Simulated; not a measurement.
**BaFeO3 (Pm-3m): from the first guess to the electronic structure**

Task: find the zero-pressure cell of BaFeO3 (Pm-3m) and describe its electrons.

The COD entry's cell or inner coordinates are ideal or old and differ from later refinements, so a difference from it is no clean test against experiment.

Program: an electronic-structure code. Level of theory: DFT PBE, scalar-relativistic, plane waves, PAW. These are calculated values, not measurements.

Spin polarisation is switched off on purpose; where the compound carries moments, volume, stiffness and gap are then not the real material's.

**Measured values to compare with.**

Cubic perovskite BaFeO₃: deposited structure, magnetism and band gap

Structural work on the cubic phase gives a lattice constant of 3.97 Å for polycrystalline bulk, a value quoted from earlier work [1]. Fully oxidised films on SrTiO₃ share it, whereas oxygen-deficient films have larger cells and lower magnetisation [1].

Magnetisation data, also quoted from earlier work, give 3.5 μB per formula unit for the bulk at saturation and a transition temperature of 111 K [1]. The bulk order is A-type helicoidal and turns ferromagnetic in a field of about 0.3 T [1]. A fully oxidised film on SrTiO₃ saturates at 3.2 μB in plane and 2.7 μB out of plane, with no sign of the helicoidal order [1].

X-ray magnetic circular dichroism at the Fe 2p edge, on a 50 nm film at 20 K in an out-of-plane field of about 1 T, gives a spin moment of 1.8 ± 0.2 μB and an orbital moment of 0.3 ± 0.1 μB, in total 2.1 ± 0.3 μB [1]. The sum rules were applied with six assumed d holes and corrections for electron-yield saturation and, in the spin part, for electronic correlations [1]. The electron yield probes only the region near the surface, so this total need not equal the magnetisation of the whole film.

Transport and optical measurements, again from earlier work, indicate an insulating film with a gap of about 1.8 eV [1].

Sources

[1] "X-ray spectroscopic study of BaFeO$_{3}$ thin films; an Fe$ ^{4+}$ ferromagnetic insulator" (2014, arXiv:1409.5538)

Compared below:

From “X-ray spectroscopic study of BaFeO3 thin films; an Fe ^4+ ferromagnetic insulator”, 2014, arxiv:1409.5538, for a powder of BaFeO3: lattice constant a 3.97 Å.

How close the calculation comes is told below.

### Step 1. The system as given

The structure is cubic, space group Pm-3m (No. 221). Conventional cell: a = 4.020 Å, b = 4.020 Å, c = 4.020 Å, α = 90.00°, β = 90.00°, γ = 90.00°. Ba (site symmetry m-3m) is surrounded by 12 O at 2.84 Å. Fe (site symmetry m-3m) is surrounded by 6 O at 2.01 Å. Around O (site symmetry 4/mmm) lie 2 Fe at 2.01 Å and 4 Ba at 2.84 Å.

As a file:

```cif
data_structure
_symmetry_space_group_name_H-M 'P 1'
_symmetry_Int_Tables_number 1
_cell_length_a 4.0200
_cell_length_b 4.0200
_cell_length_c 4.0200
_cell_angle_alpha 90.000
_cell_angle_beta 90.000
_cell_angle_gamma 90.000
_cell_volume 64.96
loop_
_atom_site_label
_atom_site_type_symbol
_atom_site_fract_x
_atom_site_fract_y
_atom_site_fract_z
_atom_site_occupancy
Ba1 Ba 0.00000 0.00000 0.00000 1
Fe1 Fe 0.50000 0.50000 0.50000 1
O1 O 0.50000 0.50000 0.00000 1
O2 O 0.00000 0.50000 0.50000 1
O3 O 0.50000 0.00000 0.50000 1
```

### Step 2. The first run

input.yaml

```yaml
crystal:
  lattice:
    - [4.02, 0.0, 0.0]
    - [0.0, 4.02, 0.0]
    - [0.0, 0.0, 4.02]
  atoms:
    - { symbol: Ba, position: [0.0, 0.0, 0.0] }
    - { symbol: Fe, position: [0.5, 0.5, 0.5] }
    - { symbol: O, position: [0.5, 0.5, 0.0] }
    - { symbol: O, position: [0.0, 0.5, 0.5] }
    - { symbol: O, position: [0.5, 0.0, 0.5] }
basis:
  ecutwfc: 420
  ecutrho_ratio: 4
kpoints:
  mp_grid: { grid: [8, 8, 8] }
hamiltonian:
  xc: pbe
scf:
  occupations: { method: gaussian, width: 0.05 }
output:
  forces: true
  stress: true
  eigenvalues: true
```

Started as:

```sh
$ dft run input.yaml --threads 1 --pin off --max-ram 2560MiB --backend cpu --events-out ev --progress --plain --runs-dir out
```

Standard output, cut to the lines that bear on the results:

```text
Warning: RAYON_NUM_THREADS=1 ignored (pool sized by the plan → 1); use --threads N
[...]
Pseudopotentials: kind: paw
Pseudopotential: Ba, paw, valence charge 10, recommended cutoff 420 eV (normal), Ba.paw
Pseudopotential: Fe, paw, valence charge 16, recommended cutoff 420 eV (normal), Fe.paw
Pseudopotential: O, paw, valence charge 6, recommended cutoff 420 eV (normal), O.paw
Functional definition: PBE
[...]
Crystal: 5 atoms, lattice volume = 64.965 Å³
Basis set: ecut = 420 eV, 1309 PW (Γ), exchange–correlation on 54×54×54 points (8 copies of the dense FFT grid, shifted against one another)
Bands: 27, of which v1, the nominal top of the filled ones, is band 22 counted from 1 (21 counted from 0)
Symmetry: 48 space group operations
Space group: Pm-3m (ITA 221), of the structure as read, at distance tolerance 4.0e-5 Å
k-points: 35 of 512
[...]
SCF iter   1: F=—  HF=-12133.195213 eV  |F-HF|=—  |Δ(HF+E_count)|=         —  Δρ=8.13e-3  dr2=1.14e-2  ethr=1.77e-3  ⟨swp⟩=7.0  Hψ=4413  notcnv=0
[...]
SCF iter   7: F=-12133.192531 eV  HF=-12133.192531 eV  |F-HF|=1.42e-8  |Δ(HF+E_count)|=   1.47e-7  Δρ=6.47e-6  dr2=3.55e-8  ethr=2.27e-10  ⟨swp⟩=5.3  Hψ=4662  notcnv=0
[...]
SCF converged after 7 iterations
Free energy (F): -12133.192531 eV
[...]
E sigma→0 (E₀):  -12133.184135 eV
Entropy (-TS):   -0.016792 eV (-3.358 meV/atom)
Fermi energy:    10.186019 eV
[...]
--- Forces (eV/Å), atoms counted from 1 ---
  atom   1  Ba    -0.00000000     0.00000000     0.00000000
  atom   2  Fe     0.00000000    -0.00000000     0.00000000
  atom   3  O     -0.00000000    -0.00000000     0.00000000
  atom   4  O      0.00000000    -0.00000000     0.00000000
  atom   5  O      0.00000000    -0.00000000     0.00000000
[...]
--- Stress (GPa, compression-positive) ---
      -11.806848       0.000000       0.000000
        0.000000     -11.806848       0.000000
        0.000000       0.000000     -11.806848
  P = ⅓ Tr σ = -11.8068 GPa (-118.068 kbar)
--- Band table (eV; the first three rows and the last of 35) ---
  k-point 0: bands = ["-77.5393", "-43.5606", "-43.5606", "-43.5606", "-14.9728", "-7.5053", "-6.5109", "-6.5109", "-0.1507", "-0.1507", "-0.1507", "6.5899", "6.5899", "6.5899", "8.5209", "8.5209", "8.5209", "8.7959", "8.7959", "8.7959", "9.3871", "9.3871", "9.3871", "9.7711", "9.7711", [...]
[...]
```

It took 5.5 s on 1 thread of Arm Neoverse V1, shared host; peak memory 0.34 GiB.

Read off: volume 12.993 Å³/atom, pressure -11.81 GPa, metallic.

### Step 3. Stepping to 11.970 Å³/atom

input.yaml: that of step 2 with these lines changed.

```diff
@@ -2,5 +2,5 @@
   lattice:
-    - [4.02, 0.0, 0.0]
-    - [0.0, 4.02, 0.0]
-    - [0.0, 0.0, 4.02]
+    - [3.9116303565, 0.0, 0.0]
+    - [0.0, 3.9116303565, 0.0]
+    - [0.0, 0.0, 3.9116303565]
   atoms:
```

Started as:

```sh
$ dft run input.yaml --threads 1 --pin off --max-ram 2560MiB --backend cpu --events-out ev --progress --plain --runs-dir out
```

Standard output, cut to the lines that bear on the results:

```text
Warning: RAYON_NUM_THREADS=1 ignored (pool sized by the plan → 1); use --threads N
[...]
[... 5 set-up lines as earlier in the session ...]
[...]
Crystal: 5 atoms, lattice volume = 59.851 Å³
Basis set: ecut = 420 eV, 1189 PW (Γ), exchange–correlation on 54×54×54 points (8 copies of the dense FFT grid, shifted against one another)
Bands: 27, of which v1, the nominal top of the filled ones, is band 22 counted from 1 (21 counted from 0)
[... 1 set-up line as earlier in the session ...]
Space group: Pm-3m (ITA 221), of the structure as read, at distance tolerance 3.9e-5 Å
k-points: 35 of 512
[...]
SCF iter   1: F=—  HF=-12133.426130 eV  |F-HF|=—  |Δ(HF+E_count)|=         —  Δρ=9.06e-3  dr2=1.05e-2  ethr=1.77e-3  ⟨swp⟩=6.4  Hψ=4412  notcnv=0
[...]
SCF iter   7: F=-12133.423045 eV  HF=-12133.423045 eV  |F-HF|=1.17e-8  |Δ(HF+E_count)|=   2.04e-8  Δρ=7.01e-6  dr2=2.07e-8  ethr=2.27e-10  ⟨swp⟩=7.7  Hψ=4739  notcnv=0
[...]
SCF converged after 7 iterations
Free energy (F): -12133.423045 eV
[...]
E sigma→0 (E₀):  -12133.414846 eV
Entropy (-TS):   -0.016397 eV (-3.279 meV/atom)
Fermi energy:    11.538530 eV
[...]
--- Forces (eV/Å), atoms counted from 1 ---
  atom   1  Ba    -0.00000000     0.00000000    -0.00000000
  atom   2  Fe     0.00000000    -0.00000000     0.00000000
  atom   3  O      0.00000000    -0.00000000     0.00000000
  atom   4  O      0.00000000     0.00000000    -0.00000000
  atom   5  O      0.00000000    -0.00000000     0.00000000
[...]
--- Stress (GPa, compression-positive) ---
       -1.840440      -0.000000       0.000000
       -0.000000      -1.840440       0.000000
        0.000000       0.000000      -1.840440
  P = ⅓ Tr σ = -1.8404 GPa (-18.404 kbar)
--- Band table (eV; the first three rows and the last of 35) ---
[... band rows left out ...]
[...]
```

It took 4.7 s on 1 thread of Arm Neoverse V1, shared host; peak memory 0.35 GiB.

In short: volume 11.970 Å³/atom, pressure -1.84 GPa, a metal on this mesh.

### Step 4. Next volume: 11.824 Å³/atom

input.yaml: that of step 3 with these lines changed.

```diff
@@ -2,5 +2,5 @@
   lattice:
-    - [3.9116303565, 0.0, 0.0]
-    - [0.0, 3.9116303565, 0.0]
-    - [0.0, 0.0, 3.9116303565]
+    - [3.8956084512, 0.0, 0.0]
+    - [0.0, 3.8956084512, 0.0]
+    - [0.0, 0.0, 3.8956084512]
   atoms:
```

Started as:

```sh
$ dft run input.yaml --threads 1 --pin off --max-ram 2560MiB --backend cpu --events-out ev --progress --plain --runs-dir out
```

Standard output, cut to the lines that bear on the results:

```text
Warning: RAYON_NUM_THREADS=1 ignored (pool sized by the plan → 1); use --threads N
[...]
[... 5 set-up lines as earlier in the session ...]
[...]
Crystal: 5 atoms, lattice volume = 59.119 Å³
Basis set: ecut = 420 eV, 1189 PW (Γ), exchange–correlation on 54×54×54 points (8 copies of the dense FFT grid, shifted against one another)
Bands: 27, of which v1, the nominal top of the filled ones, is band 22 counted from 1 (21 counted from 0)
[... 2 set-up lines as earlier in the session ...]
k-points: 35 of 512
[...]
SCF iter   1: F=—  HF=-12133.430527 eV  |F-HF|=—  |Δ(HF+E_count)|=         —  Δρ=9.38e-3  dr2=1.09e-2  ethr=1.77e-3  ⟨swp⟩=6.6  Hψ=4382  notcnv=0
[...]
SCF iter   7: F=-12133.427177 eV  HF=-12133.427177 eV  |F-HF|=1.60e-8  |Δ(HF+E_count)|=   2.76e-8  Δρ=8.07e-6  dr2=2.66e-8  ethr=2.27e-10  ⟨swp⟩=7.8  Hψ=4820  notcnv=0
[...]
SCF converged after 7 iterations
Free energy (F): -12133.427177 eV
[...]
E sigma→0 (E₀):  -12133.419095 eV
Entropy (-TS):   -0.016164 eV (-3.233 meV/atom)
Fermi energy:    11.751566 eV
[...]
--- Forces (eV/Å), atoms counted from 1 ---
  atom   1  Ba    -0.00000000     0.00000000     0.00000000
  atom   2  Fe     0.00000000    -0.00000000     0.00000000
  atom   3  O      0.00000000    -0.00000000    -0.00000000
  atom   4  O      0.00000000    -0.00000000    -0.00000000
  atom   5  O      0.00000000    -0.00000000    -0.00000000
[...]
--- Stress (GPa, compression-positive) ---
        0.014098       0.000000       0.000000
        0.000000       0.014098       0.000000
        0.000000       0.000000       0.014098
  P = ⅓ Tr σ = 0.0141 GPa (0.141 kbar)
--- Band table (eV; the first three rows and the last of 35) ---
[... band rows left out ...]
[...]
```

It took 4.8 s on 1 thread of Arm Neoverse V1, shared host; peak memory 0.35 GiB.

In short: volume 11.824 Å³/atom, pressure 0.01 GPa, a metal on this mesh.

### Step 5. The volume search in one table

```
step  level   mesh  relaxed  volume (Å³/atom)  pressure (GPa)
   2    PBE  8×8×8  nothing            12.993          -11.81
   3    PBE  8×8×8  nothing            11.970           -1.84
   4    PBE  8×8×8  nothing            11.824            0.01
```

The cell before and after:

| cell as typed | before | after | change |
| --- | --- | --- | --- |
| a (Å) | 4.020 | 3.896 | -3.1 % |
| b (Å) | 4.020 | 3.896 | -3.1 % |
| c (Å) | 4.020 | 3.896 | -3.1 % |
| volume (Å³/atom) | 12.993 | 11.824 | -9.0 % |
| shortest distance (Å) | 2.010 | 1.948 | -3.1 % |
| space group | Pm-3m | Pm-3m | same |

### Step 6. A single point with the electronic structure

input.yaml: that of step 4 with these lines changed.

```diff
@@ -16,2 +16,7 @@
   mp_grid: { grid: [8, 8, 8] }
+  band_path:
+    path:
+      - [[0.0, 0.0, 0.0], [0.0, 0.5, 0.0], [0.5, 0.5, 0.0], [0.0, 0.0, 0.0], [0.5, 0.5, 0.5], [0.0, 0.5, 0.0]]
+      - [[0.5, 0.5, 0.5], [0.5, 0.5, 0.0]]
+    npoints: 14
 hamiltonian:
@@ -20,2 +25,3 @@
   occupations: { method: gaussian, width: 0.05 }
+  n_extra_bands: 17
 output:
@@ -24 +30,4 @@
   eigenvalues: true
+  populations: true
+  dos: { projected: true, de: 0.02, nscf_kmesh: { grid: [12, 12, 12] } }
+  bader: true
```

Started as:

```sh
$ dft run input.yaml --threads 1 --pin off --max-ram 2560MiB --backend cpu --events-out ev --progress --plain --runs-dir out
```

Standard output:

```text
Warning: RAYON_NUM_THREADS=1 ignored (pool sized by the plan → 1); use --threads N
scf.n_extra_bands = 17 over 22 filled bands (N_el = 44.0): the run solves 39 bands
Engine: dft, aarch64-unknown-linux-gnu
[... 5 set-up lines as earlier in the session ...]
  parameter kappa = 0.804
  parameter beta = 0.06672455060314922
  exchange = pbe_x(kappa = kappa, mu = beta*pi^2/3)
  correlation = pbe_c(beta = beta)
Crystal: 5 atoms, lattice volume = 59.119 Å³
Basis set: ecut = 420 eV, 1189 PW (Γ), exchange–correlation on 54×54×54 points (8 copies of the dense FFT grid, shifted against one another)
Bands: 39, of which v1, the nominal top of the filled ones, is band 22 counted from 1 (21 counted from 0)
[... 2 set-up lines as earlier in the session ...]
k-points: 35 of 512
Non-local potential: Ba, projectors of the file, l = 0: 3, l = 1: 2, l = 2: 2, l = 3: 2
Non-local potential: Fe, projectors of the file, l = 0: 3, l = 1: 2, l = 2: 3, l = 3: 1
Non-local potential: O, projectors of the file, l = 0: 2, l = 1: 2, l = 2: 1
PAW form: soft (Blöchl's): semilocal exchange-correlation on the pseudo side does not see the compensation charge
PAW one-centre angular grid: Ba, 194 points (default); XC on 64 Gauss nodes
PAW one-centre angular grid: Fe, 590 points (default); XC on 64 Gauss nodes
PAW one-centre angular grid: O, 110 points (default); XC on 64 Gauss nodes
Initial density: superposition of atomic densities (neutral atoms: chi_scale 0, normalization atom), corrected by the library's trained network
Initial wavefunctions: pseudopotential atomic-orbital guess
Functional: x = pbe(κ = 0.804, μ = 0.2195149727645171), c = pbe(β = 0.06672455060314922)
SCF iter   1: F=—  HF=-12133.430198 eV  |F-HF|=—  |Δ(HF+E_count)|=         —  Δρ=9.37e-3  dr2=9.91e-3  ethr=1.77e-3  ⟨swp⟩=6.9  Hψ=7008  notcnv=0  defer=156
preconditioner: auto → Kerker (q_TF=auto, 2.597 Å⁻¹)  [metal: Δε(μ)=0.004 eV  Ē_g=16.317 eV  σ=0.050 eV  W_gap=0.04  n_scr=18 (ndim 8)  ℏωp=29.0 eV  f_vac=0.000  D(μ)=12.80/eV (n_scr^D=250)]
SCF iter   2: F=—  HF=-12133.428482 eV  |F-HF|=—  |Δ(HF+E_count)|=   1.72e-3  Δρ=4.87e-3  dr2=3.74e-3  ethr=2.25e-5  ⟨swp⟩=2.7  Hψ=2078  notcnv=0  defer=273
SCF iter   3: F=—  HF=-12133.427780 eV  |F-HF|=—  |Δ(HF+E_count)|=   7.02e-4  Δρ=6.94e-4  dr2=1.69e-4  ethr=8.50e-6  ⟨swp⟩=2.0  Hψ=1389  notcnv=0  defer=273
SCF iter   4: F=—  HF=-12133.427743 eV  |F-HF|=—  |Δ(HF+E_count)|=   3.63e-5  Δρ=2.17e-4  dr2=5.96e-5  ethr=3.84e-7  ⟨swp⟩=2.0  Hψ=1756  notcnv=0  defer=273
SCF iter   5: F=—  HF=-12133.427180 eV  |F-HF|=—  |Δ(HF+E_count)|=   5.63e-4  Δρ=1.43e-4  dr2=1.35e-5  ethr=1.35e-7  ⟨swp⟩=2.6  Hψ=1605  notcnv=0  defer=273
SCF iter   6: F=—  HF=-12133.427178 eV  |F-HF|=—  |Δ(HF+E_count)|=   2.26e-6  Δρ=6.65e-5  dr2=3.36e-6  ethr=3.06e-8  ⟨swp⟩=1.9  Hψ=1368  notcnv=0  defer=273
SCF iter   7: F=—  HF=-12133.427177 eV  |F-HF|=—  |Δ(HF+E_count)|=   7.30e-7  Δρ=2.22e-5  dr2=3.33e-7  ethr=7.63e-9  ⟨swp⟩=2.1  Hψ=1508  notcnv=0  defer=273
SCF iter   8: F=-12133.427177 eV  HF=-12133.427177 eV  |F-HF|=1.76e-9  |Δ(HF+E_count)|=   5.38e-8  Δρ=1.82e-6  dr2=1.50e-9  ethr=2.27e-10  ⟨swp⟩=10.9  Hψ=7350  notcnv=0
SCF 1 converged in 8 iterations: F = -12133.427177 eV  dr2 = 1.50e-9
NSCF: frozen V_eff on 86 k-points
NSCF: frozen V_eff on 84 k-points
SCF converged after 8 iterations
Free energy (F): -12133.427177 eV
Harris-Foulkes:  -12133.427177 eV  (|F-HF|=1.76e-9)
Internal energy: -12133.411013 eV  (E = F + TS)
E sigma→0 (E₀):  -12133.419095 eV
Entropy (-TS):   -0.016164 eV (-3.233 meV/atom)
Fermi energy:    11.751471 eV
--- Per-component energies (eV) ---
  E_band       = -260.078359
  E_kinetic    = 1041.871747
  E_local      = -4071.275414  (includes V_loc(G=0)·N_el)
  E_nonlocal   = 416.462522
  E_hartree    = 1677.783569
  E_xc         = -508.603977
  E_vxc        = -571.752329  (∫ρ·V_xc dr)
  E_paw        = -7059.970957  (= ΣΔE_a)
  E_vpaw       = -430.961807  (= ΣTr[D̂ρ^β])
  E_aug_tail   = 0.008540  (compensation charges beyond the density's cutoff)
  E_ewald      = -3629.687043
  E_smearing   = -0.016164  (= −TS)
  E_closure    = 0.000000  (closes the sum)
  Σ components = -12133.427177   (vs F -12133.427177, Δ=0.00e0)
--- Forces (eV/Å), atoms counted from 1 ---
  atom   1  Ba    -0.00000000    -0.00000000    -0.00000000
  atom   2  Fe     0.00000000     0.00000000     0.00000000
  atom   3  O      0.00000000    -0.00000000     0.00000000
  atom   4  O      0.00000000    -0.00000000    -0.00000000
  atom   5  O     -0.00000000    -0.00000000    -0.00000000
  max |Σ_I F_I| component: 1.76e-28 eV/Å
--- Stress (GPa, compression-positive) ---
        0.013800       0.000000       0.000000
        0.000000       0.013800       0.000000
        0.000000       0.000000       0.013800
  P = ⅓ Tr σ = 0.0138 GPa (0.138 kbar)
--- Band table (eV; the first three rows and the last of 35) ---
  k-point 0: bands = ["-76.1214", "-42.1512", "-42.1512", "-42.1512", "-13.3583", "-6.3915", "-5.3495", "-5.3495", "1.4246", "1.4246", "1.4246", "7.8641", "7.8641", "7.8641", "9.7570", "9.7570", "9.7570", "10.1438", "10.1438", "10.1438", "10.8708", "10.8708", "10.8708", "11.3646", "11.3646", "16.4913", "16.4913", "19.0611", "19.8283", "19.8283", "19.8283", "22.6433", "22.9917", "22.9917", "22.9917", "23.1338", "23.1338", "23.1338", "23.2794"]
  k-point 1: bands = ["-76.1214", "-42.1515", "-42.1512", "-42.1512", "-13.3324", "-6.4094", "-5.3891", "-5.3438", "1.4635", "1.4635", "1.5174", "7.5376", "7.8185", "7.8185", "9.3556", "9.3556", "9.6224", "10.1492", "10.3246", "10.3502", "10.3502", "11.0045", "11.0045", "11.3657", "11.9861", "16.7854", "16.8112", "19.4354", "19.8487", "20.0660", "20.0660", "22.5988", "22.7754", "22.9892", "22.9892", "23.0730", "23.1211", "23.1211", "23.6741"]
  k-point 2: bands = ["-76.1214", "-42.1522", "-42.1512", "-42.1512", "-13.2682", "-6.4862", "-5.4426", "-5.3298", "1.5614", "1.5614", "1.7362", "6.8739", "7.6692", "7.6692", "8.9277", "8.9277", "9.3254", "9.6681", "10.1622", "10.2679", "10.2679", "11.3678", "11.4183", "11.4183", "12.7238", "17.5071", "17.6585", "19.9015", "20.4398", "20.6470", "20.6470", "22.4133", "22.4863", "22.8942", "22.9797", "22.9797", "23.0831", "23.0831", "24.4813"]
  k-point 34: bands = ["-76.1214", "-42.1528", "-42.1528", "-42.1528", "-12.9483", "-5.5444", "-5.5444", "-5.5444", "0.5676", "0.5676", "0.5676", "5.0308", "6.4429", "6.4429", "8.3370", "8.3370", "8.3370", "10.9262", "10.9262", "10.9262", "12.3179", "12.3179", "12.3179", "15.2888", "15.2888", "18.3387", "18.3387", "18.3387", "22.2104", "22.2104", "22.2251", "22.2251", "22.2251", "22.5720", "23.2395", "23.2395", "23.2395", "25.1015", "27.2656"]
--- Löwdin populations: 5 sites ---
  site symbol       q [e]
     0     Ba      8.2192
     1     Fe     14.9390
     2      O      6.8218
     3      O      6.8218
     4      O      6.8218
  spilling = 0.008552 (of n_electrons = 44.000000)
--- Bader charges: 5 sites ---
  site symbol  charge [e]  shift [e]
     0     Ba      1.5549     0.0000
     1     Fe      1.5775     0.0030
     2      O     -1.0441     0.0010
     3      O     -1.0441     0.0010
     4      O     -1.0441     0.0010
  estimated error of the sums over rays = 3.9e-4 e
```

Run time: 50 s. Hardware: 1 thread of Arm Neoverse V1, shared host; peak memory 0.39 GiB.

In short: volume 11.824 Å³/atom, pressure 0.01 GPa, no gap.

Band energies at the corners of the path (eV from the Fermi level), the three nearest on each side:

```
point             filled           empty
    Γ  -0.88 -0.39 -0.39       4.74 4.74
    X  -1.71 -1.57 -0.38  0.15 0.15 1.64
    M  -0.87 -0.02 -0.02  0.08 0.46 3.53
    R  -0.82 -0.82 -0.82  0.57 0.57 0.57
```


Bands that cross the Fermi level on the path (counted from 0), with the number of crossings: 20: 3, 21: 5, 22: 3, 23: 3, 24: 3.

The density of states, summed over windows 1 eV wide (Fermi level at zero):

```
from  to  total  O 2p  Fe 3d
  -7  -6   0.40  0.30   0.03
  -6  -5   2.09  1.32   0.61
  -5  -4   4.39  3.10   1.01
  -4  -3   3.80  2.18   1.31
  -3  -2   2.10  1.53   0.45
  -2  -1   5.03  4.23   0.55
  -1   0   3.61  1.56   1.95
   0   1   3.92  1.30   2.44
   1   2   1.01  0.37   0.57
   2   3   1.08  0.49   0.54
   3   4   0.56  0.29   0.26
   4   5   0.01  0.00   0.00
   5   6   0.30  0.00   0.00
```

The projection uses the shells of the potentials' files: it has no valence p orbitals on Fe, so such weight is missing from the shares.

### Step 7. Summary of results

```
                 quantity                                                                      value
              space group                                                            Pm-3m (No. 221)
        conventional cell  a = 3.896 Å, b = 3.896 Å, c = 3.896 Å, α = 90.00°, β = 90.00°, γ = 90.00°
                   volume                                                             11.824 Å³/atom
                 pressure                                                                   0.01 GPa
                      gap                                                               none (metal)
states at the Fermi level     about 5.3 (mean within 0.5 eV; 13 at the level itself) per eV per cell
            Bader charges                                              Ba +1.55; Fe +1.58; O -1.04 e
```

**Reading.** From the first run shown, the volume went from 12.99 to 11.82 Å³/atom (-9.0 %) in 3 runs, where the pressure is zero within 0.01 GPa. Bands cross the Fermi level, so it is a metal at this level; the largest share of the states at the Fermi level is Fe 3d (63 % of the projected weight, then O 2p with 35 %). The Bader partition leaves Fe most positive, at +1.58 e. A measured lattice constant a of BaFeO3 is 3.97 Å (powder; quoted in “X-ray spectroscopic study of BaFeO3 thin films; an Fe ^4+ ferromagnetic insulator”, 2014, arxiv:1409.5538); the calculated 3.896 Å misses it by -1.9 %. The calculation is for 0 K without zero-point motion. Spin polarisation wasn't allowed in this run.
